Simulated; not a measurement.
# Al3Cu2: the cost of one run

Method: DFT PBE, scalar-relativistic, plane waves, PAW.

3 further runs of the same task are left out: 1 that didn't finish, 2 set aside as unsound or not needed.

## 1. The system as given

Symmetry: P-3m1, No. 164, trigonal system. The conventional cell has a = 4.145 Å, b = 4.145 Å, c = 5.047 Å, α = 90.00°, β = 90.00°, γ = 120.00°. Al (site symmetry -3m) has 6 Cu at 2.52 Å as nearest neighbours. Around Al (site symmetry 3m) lie 5 Cu at 2.47 to 2.58 Å and 3 Al at 2.82 Å. Cu (site symmetry 3m) is surrounded by 8 Al at 2.47 to 2.58 Å.

Structure file:

```cif
data_structure
_symmetry_space_group_name_H-M 'P-3m1'
_symmetry_Int_Tables_number 164
_cell_length_a 4.1449
_cell_length_b 4.1449
_cell_length_c 5.0473
_cell_angle_alpha 90.000
_cell_angle_beta 90.000
_cell_angle_gamma 120.000
_cell_volume 75.10
loop_
_atom_site_label
_atom_site_type_symbol
_atom_site_symmetry_multiplicity
_atom_site_Wyckoff_symbol
_atom_site_fract_x
_atom_site_fract_y
_atom_site_fract_z
_atom_site_occupancy
Al1 Al 1 a 0.00000 0.00000 0.00000 1
Al2 Al 2 d 0.33333 0.66667 0.35147 1
Cu1 Cu 2 d 0.33333 0.66667 0.84073 1
```

It goes back to an entry of the Materials Project, which need not be the stable form.

It is the result of an earlier relaxation at this level (volume 15.02 Å³/atom; gap on the mesh: none (metal)).

## 2. The cell under 2 GPa

At a set pressure the run lowers the enthalpy E + PV, so the energy alone may rise along the way.

Input file input.yaml:

```yaml
crystal:
  lattice:
    - [4.1449225314, 0.0, 0.0]
    - [-2.0724612657, 3.5896082089, 0.0]
    - [0.0, 0.0, 5.0473471682]
  atoms:
    - { symbol: Al, position: [0.0, 0.0, 0.0] }
    - { symbol: Al, position: [0.3333333333, 0.6666666667, 0.3514668253] }
    - { symbol: Al, position: [0.6666666667, 0.3333333333, 0.6485331747] }
    - { symbol: Cu, position: [0.3333333333, 0.6666666667, 0.8407320805] }
    - { symbol: Cu, position: [0.6666666667, 0.3333333333, 0.1592679195] }
basis:
  ecutwfc: 420
kpoints:
  mp_grid: { grid: [12, 12, 8] }
hamiltonian:
  xc: pbe
scf:
  occupations: { method: fermi_dirac, width: 0.15 }
output:
  forces: true
  stress: true
  eigenvalues: true
relax:
  adjacent_minimum: "off"
  f_tol: 0.001
  max_steps: 60
  cell: { stress_tol: 0.02, p_target: 2.0 }
```

Started as:

```console
$ dft run input.yaml --threads 2 --pin off --max-ram 7168MiB --backend cpu --events-out ev --progress --plain --runs-dir out
```

What time and memory should one allow on 2 threads of Arm Neoverse V1, shared host?

About 51 s, with a peak of 0.52 GiB.
